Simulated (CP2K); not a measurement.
**IrRu under changes of volume**

One of the cells (13.932 Å³/atom); the others are scaled copies at fixed shape and fractional positions:

```xyz
2
Lattice="4.6916 0.0000 0.0000 3.9168 2.5826 0.0000 3.9168 1.1751 2.2998" Properties=species:S:1:pos:R:3 pbc="T T T"
Ir    0.0000    0.0000    0.0000
Ru    6.2626    1.8788    1.1499
```

The cell comes from a database or a generator and needn't be the stable form of this composition.

| Property | Result |
| --- | --- |
| Program | CP2K 2026.2 |
| Functional | PBEsol |
| Potentials or basis | POTENTIAL_UZH Ir GTH-PBE-q17, Ru GTH-PBE-q16; TZVP-MOLOPT-PBE-GTH basis |
| Density cutoff | 6123 eV |
| k mesh | 11 × 11 × 11 |
| Occupations | fermi-dirac, width 0.05 eV |
| Spin | no spin polarisation |

```csv
volume (Å³/atom),energy over the lowest point (meV/atom),pressure (GPa)
13.096,?,?
13.375,11.25,10.8
13.654,0.00,2.5
13.932,2.36,-4.9
14.211,16.79,-11.4
14.490,41.91,-17.2
14.768,76.47,-22.3
```

What does the run at 13.096 Å³/atom give?

Energy over the lowest point 37.84 meV/atom; pressure 20.1 GPa.

Worked out: A Birch-Murnaghan fit of order 3 (a polynomial in V^(-2/3)) to the other rows has its minimum at 13.74 Å³/atom with B0 = V·E''(V) = 370 GPa and B' = 4.9 at fixed shape and positions, which overstates the stiffness. It gives 37.82 meV/atom at 13.096 Å³/atom, against the run's 37.84, and -dE/dV = 20.0 GPa, against 20.1.

Energies are extrapolated to zero smearing.

Caveats: the potentials were made for another functional, which shifts forces and pressure; the basis of atomic orbitals isn't converged, which shifts pressures, moduli and gaps.

Timing: 7 timed runs behind this (PBEsol single point; inputs of 2 atoms) needed 3.3 to 5.1 min of wall time each (median 4.1 min), on one thread of Arm Neoverse V2. Launch command: `OMP_NUM_THREADS=1 cp2k.psmp -i irru_eos.inp -o irru_eos.out`. The hosts were shared, so the times are rough.
